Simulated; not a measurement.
# YScO2 under changes of volume

One of the cells (17.077 Å³/atom); the others are scaled copies at fixed shape and fractional positions:

```
CELL_PARAMETERS angstrom
1.79327 1.03535 6.13181
-1.79327 1.03535 6.13181
0.00000 -2.07069 6.13181
ATOMIC_POSITIONS crystal
Y 0.50000 0.50000 0.50000
Sc 0.00000 0.00000 0.00000
O 0.89002 0.89002 0.89002
O 0.10998 0.10998 0.10998
```

The cell comes from a database or a generator and needn't be the stable form of this composition.

* Program: an electronic-structure code
* Functional: r2SCAN
* Potentials or basis: built-in PAW
* Cutoff: 500 eV (not typed: the program's choice for these potentials)
* k mesh: 9 × 9 × 9
* Occupations: fermi-dirac, width 0.05 eV
* Spin: no spin polarisation

```tsv
volume (Å³/atom)	energy over the lowest point (meV/atom)	pressure (GPa)	largest force (eV/Å)
16.052	11.03	5.6	0.147
16.394	?	?	?
16.736	0.00	-0.2	0.093
17.077	3.03	-2.6	0.069
17.419	11.01	-4.8	0.046
17.760	23.46	-6.8	0.025
18.102	39.92	-8.6	0.005
```

Problem. What does the run at 16.394 Å³/atom give?

Solution. Energy over the lowest point 2.47 meV/atom; pressure 2.5 GPa; largest force 0.119 eV/Å.

Worked out: A Birch-Murnaghan fit of order 3 (a polynomial in V^(-2/3)) to the other rows has its minimum at 16.71 Å³/atom with B0 = V·E''(V) = 127 GPa and B' = 4.1 at fixed shape and positions, which overstates the stiffness. It gives 2.45 meV/atom at 16.394 Å³/atom, against the run's 2.47, and -dE/dV = 2.5 GPa, against 2.5.

Energies are extrapolated to zero smearing.

Caveats: the PAW data sets come from PBE, with cores solved anew for the run's functional, which leaves a small shift of forces and pressure.

Time and hardware: 7 timed runs behind this (r2SCAN single point; inputs of 4 atoms) needed 7.7 to 10 s of wall time each (median 8.8 s), on 2 threads of Arm Neoverse V2. Launch command: `dft run input.yaml --threads 2 --pin off --max-ram 5632MiB --backend cpu --events-out ev --progress --plain --runs-dir out`. The hosts were shared with other jobs. The program was a development build.
